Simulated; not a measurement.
# WO3: a point defect seen from the nuclei (I on an O site)

Aim: the field gradients at and around a point defect: I on an O site in WO3, cell charge +1. The cell is a supercell built from a computed entry of the Materials Project. Planned: a single point, then a relaxation, then a check of hubbard with grid.

Method: DFT, PBE, plane-wave PAW, default files, scalar-relativistic, as far as a step names no other.

## 1. Starting point

The structure is monoclinic, space group Cm (No. 8). Conventional cell: a = 13.396 Å, b = 10.916 Å, c = 7.765 Å, α = 90.00°, β = 125.43°, γ = 90.00°. Around W (site symmetry m) lie 1 I at 1.85 Å and 5 O at 1.88 to 2.03 Å. W (site symmetry m) is surrounded by 5 O at 1.85 to 1.99 Å and 1 I at 2.03 Å. W (site symmetry m) has 6 O at 1.85 to 2.03 Å as nearest neighbours. W (site symmetry 1) is surrounded by 6 O at 1.85 to 2.03 Å. I (site symmetry m) is surrounded by 2 W at 1.85 to 2.03 Å. O (site symmetry m) has 2 W at 1.85 to 2.03 Å as nearest neighbours. Only part of the 20 independent sites is listed.

Structure file:

```
W I O
1.0
     0.00000    7.71855    3.88256
     7.71855    0.00000    3.88256
     7.71855    7.71855    0.00000
W I O
8 1 23
Direct
  0.76526 0.26526 0.47441
  0.26526 0.76526 0.97441
  0.26526 0.76526 0.49507
  0.76526 0.26526 0.99508
  0.49507 0.47441 0.76526
  0.99508 0.97441 0.26526
  0.47441 0.49507 0.26526
  0.97441 0.99508 0.76526
  0.00347 0.50347 0.24407
  0.50347 0.00347 0.74407
  0.24407 0.24900 0.50347
  0.74407 0.74900 0.00347
  0.50347 0.00347 0.24900
  0.00347 0.50347 0.74900
  0.24900 0.24407 0.00347
  0.74900 0.74407 0.50347
  0.12407 0.87670 0.62634
  0.62407 0.37670 0.12634
  0.87288 0.12634 0.87670
  0.37288 0.62634 0.37670
  0.37288 0.62634 0.12407
  0.87288 0.12634 0.62407
  0.87670 0.12407 0.37288
  0.37670 0.62407 0.87288
  0.62634 0.37288 0.87670
  0.12634 0.87288 0.37670
  0.12407 0.87670 0.87288
  0.62407 0.37670 0.37288
  0.87670 0.12407 0.12634
  0.37670 0.62407 0.62634
  0.12634 0.87288 0.12407
  0.62634 0.37288 0.62407
```

Atom 9 of the input is the impurity.

## 2. Gradients at the starting positions

File input.yaml:

```yaml
crystal:
  lattice:
    - [0.0, 7.718553, 3.88256]
    - [7.718553, 0.0, 3.88256]
    - [7.718553, 7.718553, 0.0]
  atoms:
    - { symbol: W, position: [0.765257, 0.265257, 0.474411] }
    - { symbol: W, position: [0.265257, 0.765257, 0.974411] }
    - { symbol: W, position: [0.265257, 0.765257, 0.495075] }
    - { symbol: W, position: [0.765257, 0.265257, 0.995075] }
    - { symbol: W, position: [0.495075, 0.474411, 0.765257] }
    - { symbol: W, position: [0.995075, 0.974411, 0.265257] }
    - { symbol: W, position: [0.474411, 0.495075, 0.265257] }
    - { symbol: W, position: [0.974411, 0.995075, 0.765257] }
    - { symbol: I, position: [0.0034655, 0.5034655, 0.2440665] }
    - { symbol: O, position: [0.5034655, 0.0034655, 0.7440665] }
    - { symbol: O, position: [0.2440665, 0.2490025, 0.5034655] }
    - { symbol: O, position: [0.7440665, 0.7490025, 0.0034655] }
    - { symbol: O, position: [0.5034655, 0.0034655, 0.2490025] }
    - { symbol: O, position: [0.0034655, 0.5034655, 0.7490025] }
    - { symbol: O, position: [0.2490025, 0.2440665, 0.0034655] }
    - { symbol: O, position: [0.7490025, 0.7440665, 0.5034655] }
    - { symbol: O, position: [0.1240745, 0.8766985, 0.6263425] }
    - { symbol: O, position: [0.6240745, 0.3766985, 0.1263425] }
    - { symbol: O, position: [0.8728845, 0.1263425, 0.8766985] }
    - { symbol: O, position: [0.3728845, 0.6263425, 0.3766985] }
    - { symbol: O, position: [0.3728845, 0.6263425, 0.1240745] }
    - { symbol: O, position: [0.8728845, 0.1263425, 0.6240745] }
    - { symbol: O, position: [0.8766985, 0.1240745, 0.3728845] }
    - { symbol: O, position: [0.3766985, 0.6240745, 0.8728845] }
    - { symbol: O, position: [0.6263425, 0.3728845, 0.8766985] }
    - { symbol: O, position: [0.1263425, 0.8728845, 0.3766985] }
    - { symbol: O, position: [0.1240745, 0.8766985, 0.8728845] }
    - { symbol: O, position: [0.6240745, 0.3766985, 0.3728845] }
    - { symbol: O, position: [0.8766985, 0.1240745, 0.1263425] }
    - { symbol: O, position: [0.3766985, 0.6240745, 0.6263425] }
    - { symbol: O, position: [0.1263425, 0.8728845, 0.1240745] }
    - { symbol: O, position: [0.6263425, 0.3728845, 0.6240745] }
total_charge: 1
kpoints:
  mp_grid: { grid: [3, 3, 3] }
scf:
  occupations: { method: fermi_dirac, width: 0.01 }
hamiltonian:
  xc: pbe
  pseudopotentials: { kind: paw }
output:
  forces: true
  stress: true
  populations: true
  efg:
    quadrupole_moments_barn: { I: -0.68822, O: -0.02558 }
    contact_densities: true
```

Run with:

```
$ dft run input.yaml --threads 1 --pin off --max-ram 3072MiB --backend cpu --events-out ev --progress --plain --runs-dir out
```

Log:

```text
Warning: RAYON_NUM_THREADS=1 ignored (pool sized by the plan → 1); use --threads N
I, W: output.efg is read without spin–orbit coupling, which moves field gradients at and beside such atoms by some per cent and up to a factor of two; PAW files take it under magnetization.noncollinear and magnetization.spin_orbit
Engine: dft, aarch64-unknown-linux-gnu
Pseudopotentials: kind: paw
Pseudopotential: W, paw, valence charge 14, recommended cutoff 420 eV (normal), W.paw
Pseudopotential: I, paw, valence charge 17, recommended cutoff 420 eV (normal), I.paw
Pseudopotential: O, paw, valence charge 6, recommended cutoff 420 eV (normal), O.paw
Functional definition: PBE
  parameter kappa = 0.804
  parameter beta = 0.06672455060314922
  exchange = pbe_x(kappa = kappa, mu = beta*pi^2/3)
  correlation = pbe_c(beta = beta)
Crystal: 32 atoms, lattice volume = 462.615 Å³
Basis set: ecut = 420 eV, 9065 PW (Γ), exchange–correlation on 120×120×150 points (8 copies of the dense FFT grid, shifted against one another)
Bands: 165, of which v1, the nominal top of the filled ones, is band 133 counted from 1 (132 counted from 0)
Symmetry: 2 space group operations
Space group: Cm (ITA 8), of the structure as read, at distance tolerance 7.7e-5 Å
k-points: 10 of 27 (time reversal used)
Non-local potential: W, projectors of the file, l = 0: 3, l = 1: 2, l = 2: 2, l = 3: 1
Non-local potential: I, projectors of the file, l = 0: 2, l = 1: 2, l = 2: 2, l = 3: 2
Non-local potential: O, projectors of the file, l = 0: 2, l = 1: 2, l = 2: 1
PAW form: soft (Blöchl's): semilocal exchange-correlation on the pseudo side does not see the compensation charge
PAW one-centre angular grid: W, 590 points (default); XC on 64 Gauss nodes
PAW one-centre angular grid: I, 590 points (default); XC on 64 Gauss nodes
PAW one-centre angular grid: O, 110 points (default); XC on 64 Gauss nodes
Initial density: superposition of atomic densities (neutral atoms scaled as one to the charged cell's electrons: chi_scale 0, normalization atom), corrected by the library's trained network
Initial wavefunctions: pseudopotential atomic-orbital guess
Functional: x = pbe(κ = 0.804, μ = 0.2195149727645171), c = pbe(β = 0.06672455060314922)
SCF iter   1: F=—  HF=-103639.696688 eV  |F-HF|=—  |Δ(HF+E_count)|=         —  Δρ=1.16e-2  dr2=7.94e-1  ethr=1.77e-3  ⟨swp⟩=7.0  Hψ=7957  notcnv=0  defer=20
preconditioner: auto → Resta (q_TF=auto, 2.488 Å⁻¹)  ε∞=6.0  [insulator: Δε(μ)=0.157 eV  Ē_g=10.728 eV  σ=0.010 eV  W_gap=1.00  n_scr=118 (ndim 8)  ℏωp=23.9 eV  f_vac=0.199  D(μ)=0.01/eV (n_scr^D=0)  ε∞_Penn≈6.0]
SCF iter   2: F=—  HF=-103639.546327 eV  |F-HF|=—  |Δ(HF+E_count)|=   1.50e-1  Δρ=6.73e-3  dr2=1.58e-1  ethr=2.99e-4  ⟨swp⟩=3.0  Hψ=2705  notcnv=0  defer=266
SCF iter   3: F=—  HF=-103639.516014 eV  |F-HF|=—  |Δ(HF+E_count)|=   3.03e-2  Δρ=2.86e-3  dr2=5.48e-2  ethr=5.96e-5  ⟨swp⟩=3.0  Hψ=2435  notcnv=0  defer=266
SCF iter   4: F=—  HF=-103639.506741 eV  |F-HF|=—  |Δ(HF+E_count)|=   9.27e-3  Δρ=1.00e-3  dr2=6.31e-3  ethr=2.06e-5  ⟨swp⟩=3.0  Hψ=2671  notcnv=0  defer=266
SCF iter   5: F=—  HF=-103639.507148 eV  |F-HF|=—  |Δ(HF+E_count)|=   4.06e-4  Δρ=7.22e-4  dr2=3.21e-3  ethr=2.37e-6  ⟨swp⟩=2.0  Hψ=2326  notcnv=0  defer=266
SCF iter   6: F=—  HF=-103639.507313 eV  |F-HF|=—  |Δ(HF+E_count)|=   1.65e-4  Δρ=4.11e-4  dr2=1.03e-3  ethr=1.21e-6  ⟨swp⟩=2.0  Hψ=2313  notcnv=0  defer=266
SCF iter   7: F=—  HF=-103639.507366 eV  |F-HF|=—  |Δ(HF+E_count)|=   5.29e-5  Δρ=1.75e-4  dr2=2.04e-4  ethr=3.86e-7  ⟨swp⟩=2.0  Hψ=2238  notcnv=0  defer=266
SCF iter   8: F=—  HF=-103639.507403 eV  |F-HF|=—  |Δ(HF+E_count)|=   3.71e-5  Δρ=1.02e-4  dr2=5.99e-5  ethr=7.68e-8  ⟨swp⟩=2.0  Hψ=2288  notcnv=0  defer=266
SCF iter   9: F=—  HF=-103639.507898 eV  |F-HF|=—  |Δ(HF+E_count)|=   4.95e-4  Δρ=2.78e-5  dr2=3.43e-6  ethr=2.25e-8  ⟨swp⟩=2.0  Hψ=2352  notcnv=0  defer=266
SCF iter  10: F=—  HF=-103639.507902 eV  |F-HF|=—  |Δ(HF+E_count)|=   3.95e-6  Δρ=1.82e-5  dr2=1.71e-6  ethr=1.29e-9  ⟨swp⟩=2.0  Hψ=2558  notcnv=0  defer=266
SCF iter  11: F=—  HF=-103639.507903 eV  |F-HF|=—  |Δ(HF+E_count)|=   5.47e-7  Δρ=1.42e-5  dr2=9.50e-7  ethr=6.42e-10  ⟨swp⟩=2.0  Hψ=2319  notcnv=0  defer=266
SCF iter  12: F=—  HF=-103639.507903 eV  |F-HF|=—  |Δ(HF+E_count)|=   3.60e-8  Δρ=5.23e-6  dr2=1.43e-7  ethr=3.57e-10  ⟨swp⟩=2.0  Hψ=2000  notcnv=0  defer=266
SCF iter  13: F=-103639.507903 eV  HF=-103639.507903 eV  |F-HF|=1.43e-8  |Δ(HF+E_count)|=   2.28e-8  Δρ=2.49e-6  dr2=3.48e-8  ethr=3.76e-11  ⟨swp⟩=13.4  Hψ=8051  notcnv=0
SCF 1 converged in 13 iterations: F = -103639.507903 eV  dr2 = 3.48e-8
SCF converged after 13 iterations
Free energy (F): -103639.507903 eV
Harris-Foulkes:  -103639.507903 eV  (|F-HF|=1.43e-8)
Internal energy: -103639.507898 eV  (E = F + TS)
E sigma→0 (E₀):  -103639.507900 eV
Entropy (-TS):   -0.000004 eV (-0.000 meV/atom)
Fermi energy:    6.453412 eV
--- Per-component energies (eV) ---
  E_band       = -3140.894594
  E_kinetic    = 7777.327831
  E_local      = -23924.203020  (includes V_loc(G=0)·N_el)
  E_nonlocal   = 995.190956
  E_hartree    = 9197.719061
  E_xc         = -3933.768645
  E_vxc        = -4166.439459  (∫ρ·V_xc dr)
  E_paw        = -76939.342815  (= ΣΔE_a)
  E_vpaw       = -2218.268891  (= ΣTr[D̂ρ^β])
  E_aug_tail   = 0.056023  (compensation charges beyond the density's cutoff)
  E_ewald      = -16812.487288
  E_smearing   = -0.000004  (= −TS)
  E_closure    = -0.000000  (closes the sum)
  E_deformation_potential = 14.317741  (in the stress; not in F)
  Σ components = -103639.507903   (vs F -103639.507903, Δ=0.00e0)
--- Forces (eV/Å), atoms counted from 1 ---
  atom   1  W     -2.23710725    -2.23710725   -47.43318023
  atom   2  W     -1.42578236    -1.42578236    27.61612248
  atom   3  W      0.59694814     0.59694814     0.87807340
  atom   4  W      0.58184755     0.58184755     0.87936215
  atom   5  W     -1.14790329     0.58758170    -0.72369827
  atom   6  W      0.08942631     0.58937022    -0.67112153
  atom   7  W      0.58937022     0.08942631    -0.67112153
  atom   8  W      0.58758170    -1.14790329    -0.72369827
  atom   9  I      2.51925384     2.51925384    21.24634129
  atom  10  O      0.40623562     0.40623562    -0.59838459
  atom  11  O     -0.00610614    -0.01320677     0.74770532
  atom  12  O     -0.00554888     0.10185605     0.71111288
  atom  13  O     -0.01338956    -0.01338956    -0.87156381
  atom  14  O     -0.01190097    -0.01190097    -0.86716867
  atom  15  O      0.10185605    -0.00554888     0.71111288
  atom  16  O     -0.01320677    -0.00610614     0.74770532
  atom  17  O     -0.28861035     0.01872493     0.02539879
  atom  18  O     -0.27743638    -0.02158764     0.02151532
  atom  19  O     -0.85604121     0.00276607    -0.05210245
  atom  20  O     -0.87225378    -0.05054794    -0.05497884
  atom  21  O     -0.02967108     0.39690098     0.03522196
  atom  22  O      0.01258414     0.94626750    -0.23149374
  atom  23  O     -0.01974884     0.00487687    -0.14969982
  atom  24  O      0.45599931    -0.03374548    -0.08267745
  atom  25  O      0.00276607    -0.85604121    -0.05210245
  atom  26  O     -0.05054794    -0.87225378    -0.05497884
  atom  27  O     -0.03374548     0.45599931    -0.08267745
  atom  28  O      0.00487687    -0.01974884    -0.14969982
  atom  29  O     -0.02158764    -0.27743638     0.02151532
  atom  30  O      0.01872493    -0.28861035     0.02539879
  atom  31  O      0.39690098    -0.02967108     0.03522196
  atom  32  O      0.94626750     0.01258414    -0.23149374
  max |Σ_I F_I| component: 5.13e-5 eV/Å
--- Stress (GPa, compression-positive) ---
       -3.618036       0.033033       0.566168
        0.033033      -3.618036       0.566168
        0.566168       0.566168      48.440258
  P = ⅓ Tr σ = 13.7347 GPa (137.347 kbar)
--- PAW observables at the nuclei: V_zz in 10²¹ V/m², potentials from the cell's mean, atoms counted from 1 ---
  atom   1  W  V_zz =   -18.516413   η = 0.0968   by run symmetry: allowed
            electrostatic potential = -14801.299368 V   contact ρ = 8822167.642760 e/Å³
  atom   2  W  V_zz =   -37.601538   η = 0.0320   by run symmetry: allowed
            electrostatic potential = -14800.667600 V   contact ρ = 8822151.969659 e/Å³
  atom   3  W  V_zz =    +3.188836   η = 0.0051   by run symmetry: allowed
            electrostatic potential = -14799.705497 V   contact ρ = 8822117.400240 e/Å³
  atom   4  W  V_zz =    +3.302784   η = 0.0470   by run symmetry: allowed
            electrostatic potential = -14799.706471 V   contact ρ = 8822117.392695 e/Å³
  atom   5  W  V_zz =    +4.533923   η = 0.7811   by run symmetry: allowed
            electrostatic potential = -14799.587055 V   contact ρ = 8822115.016785 e/Å³
  atom   6  W  V_zz =    -4.015450   η = 0.8014   by run symmetry: allowed
            electrostatic potential = -14799.570117 V   contact ρ = 8822115.547627 e/Å³
  atom   7  W  V_zz =    -4.015450   η = 0.8014   by run symmetry: allowed
            electrostatic potential = -14799.570117 V   contact ρ = 8822115.547627 e/Å³
  atom   8  W  V_zz =    +4.533923   η = 0.7811   by run symmetry: allowed
            electrostatic potential = -14799.587055 V   contact ρ = 8822115.016785 e/Å³
  atom   9  I  V_zz =   -58.598192   η = 0.0020   by run symmetry: allowed   C_q = +975.1375 MHz
            electrostatic potential = -8887.140069 V   contact ρ = 1603976.349600 e/Å³
  atom  10  O  V_zz =    +2.941589   η = 0.2435   by run symmetry: allowed   C_q = -1.8194 MHz
            electrostatic potential = -623.570753 V   contact ρ = 2159.446908 e/Å³
  atom  11  O  V_zz =    +3.593513   η = 0.4117   by run symmetry: allowed   C_q = -2.2227 MHz
            electrostatic potential = -623.384631 V   contact ρ = 2157.719993 e/Å³
  atom  12  O  V_zz =    +3.633893   η = 0.4146   by run symmetry: allowed   C_q = -2.2476 MHz
            electrostatic potential = -623.389457 V   contact ρ = 2157.742070 e/Å³
  atom  13  O  V_zz =    +3.511104   η = 0.0220   by run symmetry: allowed   C_q = -2.1717 MHz
            electrostatic potential = -623.582168 V   contact ρ = 2157.769193 e/Å³
  atom  14  O  V_zz =    +3.514044   η = 0.0572   by run symmetry: allowed   C_q = -2.1735 MHz
            electrostatic potential = -623.583426 V   contact ρ = 2157.768148 e/Å³
  atom  15  O  V_zz =    +3.633893   η = 0.4146   by run symmetry: allowed   C_q = -2.2476 MHz
            electrostatic potential = -623.389457 V   contact ρ = 2157.742070 e/Å³
  atom  16  O  V_zz =    +3.593513   η = 0.4117   by run symmetry: allowed   C_q = -2.2227 MHz
            electrostatic potential = -623.384631 V   contact ρ = 2157.719993 e/Å³
  atom  17  O  V_zz =    +4.121599   η = 0.2463   by run symmetry: allowed   C_q = -2.5493 MHz
            electrostatic potential = -623.550297 V   contact ρ = 2157.521414 e/Å³
  atom  18  O  V_zz =    +4.111392   η = 0.2509   by run symmetry: allowed   C_q = -2.5430 MHz
            electrostatic potential = -623.550919 V   contact ρ = 2157.527180 e/Å³
  atom  19  O  V_zz =    +3.970321   η = 0.2892   by run symmetry: allowed   C_q = -2.4557 MHz
            electrostatic potential = -623.511847 V   contact ρ = 2157.587910 e/Å³
  atom  20  O  V_zz =    +3.952172   η = 0.3082   by run symmetry: allowed   C_q = -2.4445 MHz
            electrostatic potential = -623.506629 V   contact ρ = 2157.597634 e/Å³
  atom  21  O  V_zz =    +5.076383   η = 0.1138   by run symmetry: allowed   C_q = -3.1399 MHz
            electrostatic potential = -623.182248 V   contact ρ = 2157.549521 e/Å³
  atom  22  O  V_zz =    +4.727234   η = 0.0474   by run symmetry: allowed   C_q = -2.9239 MHz
            electrostatic potential = -623.315005 V   contact ρ = 2157.460666 e/Å³
  atom  23  O  V_zz =    +4.419645   η = 0.0730   by run symmetry: allowed   C_q = -2.7336 MHz
            electrostatic potential = -623.257048 V   contact ρ = 2157.583587 e/Å³
  atom  24  O  V_zz =    +4.842780   η = 0.2847   by run symmetry: allowed   C_q = -2.9954 MHz
            electrostatic potential = -623.034201 V   contact ρ = 2157.753809 e/Å³
  atom  25  O  V_zz =    +3.970321   η = 0.2892   by run symmetry: allowed   C_q = -2.4557 MHz
            electrostatic potential = -623.511847 V   contact ρ = 2157.587910 e/Å³
  atom  26  O  V_zz =    +3.952172   η = 0.3082   by run symmetry: allowed   C_q = -2.4445 MHz
            electrostatic potential = -623.506629 V   contact ρ = 2157.597634 e/Å³
  atom  27  O  V_zz =    +4.842780   η = 0.2847   by run symmetry: allowed   C_q = -2.9954 MHz
            electrostatic potential = -623.034201 V   contact ρ = 2157.753809 e/Å³
  atom  28  O  V_zz =    +4.419645   η = 0.0730   by run symmetry: allowed   C_q = -2.7336 MHz
            electrostatic potential = -623.257048 V   contact ρ = 2157.583587 e/Å³
  atom  29  O  V_zz =    +4.111392   η = 0.2509   by run symmetry: allowed   C_q = -2.5430 MHz
            electrostatic potential = -623.550919 V   contact ρ = 2157.527180 e/Å³
  atom  30  O  V_zz =    +4.121599   η = 0.2463   by run symmetry: allowed   C_q = -2.5493 MHz
            electrostatic potential = -623.550297 V   contact ρ = 2157.521414 e/Å³
  atom  31  O  V_zz =    +5.076383   η = 0.1138   by run symmetry: allowed   C_q = -3.1399 MHz
            electrostatic potential = -623.182248 V   contact ρ = 2157.549521 e/Å³
  atom  32  O  V_zz =    +4.727234   η = 0.0474   by run symmetry: allowed   C_q = -2.9239 MHz
            electrostatic potential = -623.315005 V   contact ρ = 2157.460666 e/Å³
--- Band table (eV; the first three rows and the last of 10) ---
[... 4 lines left out ...]
--- Löwdin populations: 32 sites ---
  site symbol       q [e]
     0      W     12.7746
     1      W     12.5777
     2      W     12.0722
     3      W     12.0721
     4      W     12.0872
     5      W     12.0856
     6      W     12.0856
     7      W     12.0872
     8      I     15.6184
     9      O      6.5086
    10      O      6.5692
    11      O      6.5684
    12      O      6.5608
    13      O      6.5609
    14      O      6.5684
    15      O      6.5692
    16      O      6.5762
    17      O      6.5757
    18      O      6.5712
    19      O      6.5703
    20      O      6.5986
    21      O      6.5843
    22      O      6.5722
    23      O      6.5787
    24      O      6.5712
    25      O      6.5703
    26      O      6.5787
    27      O      6.5722
    28      O      6.5757
    29      O      6.5762
    30      O      6.5986
    31      O      6.5843
  spilling = 0.005185 (of n_electrons = 266.000000)
```

Run time: 3 min. Hardware: 1 thread of Arm Neoverse V2, shared host; peak memory 1.2 GiB.

The run ends with gap on the mesh 0.18 eV, largest force 47.539 eV/Å, pressure 13.7 GPa.

Site by site (atoms counted from 1): 11 of 20, those nearest the defect, the farthest of each element and the two largest gradients.

```
site   atoms  distance from the defect (Å)  V_zz (10²¹ V/m²)     η    C_Q (MHz)
   I       9                          0.00             -58.6  0.00   975 (¹²⁷I)
  W1       1                          1.85            -18.52  0.10            –
  W2       2                          2.03             -37.6  0.03            –
 O21  21, 31                          2.71              5.08  0.11  -3.14 (¹⁷O)
 O24  24, 27                          2.72              4.84  0.28  -3.00 (¹⁷O)
 O22  22, 32                          2.76              4.73  0.05  -2.92 (¹⁷O)
 O23  23, 28                          2.76              4.42  0.07  -2.73 (¹⁷O)
 O11  11, 16                          3.86              3.59  0.41  -2.22 (¹⁷O)
 O12  12, 15                          3.86              3.63  0.41  -2.25 (¹⁷O)
 O13      13                          5.46              3.51  0.02  -2.17 (¹⁷O)
  W3       3                          5.69              3.19  0.01            –
```

Conventions: |V_zz| ≥ |V_yy| ≥ |V_xx|, η = (V_xx − V_yy)/V_zz, C_Q = eQV_zz/h. Q values from Pyykkö, Mol. Phys. 116, 1328 (2018). A dash under C_Q marks elements without a common quadrupolar isotope.

Direction of the V_zz axis (Cartesian unit vector):

```csv
site,atom,x,y,z
W1,1,0.11,0.11,0.99
W2,2,0.00,0.00,1.00
W3,3,0.49,0.49,0.72
W4,4,0.49,0.49,0.72
W5,5,0.78,-0.24,0.58
W6,6,0.13,0.95,0.28
I,9,0.04,0.04,1.00
O10,10,-0.22,-0.22,0.95
O11,11,-0.03,0.00,1.00
O12,12,-0.03,0.10,0.99
```

(Part 1 of 3 ends here.)
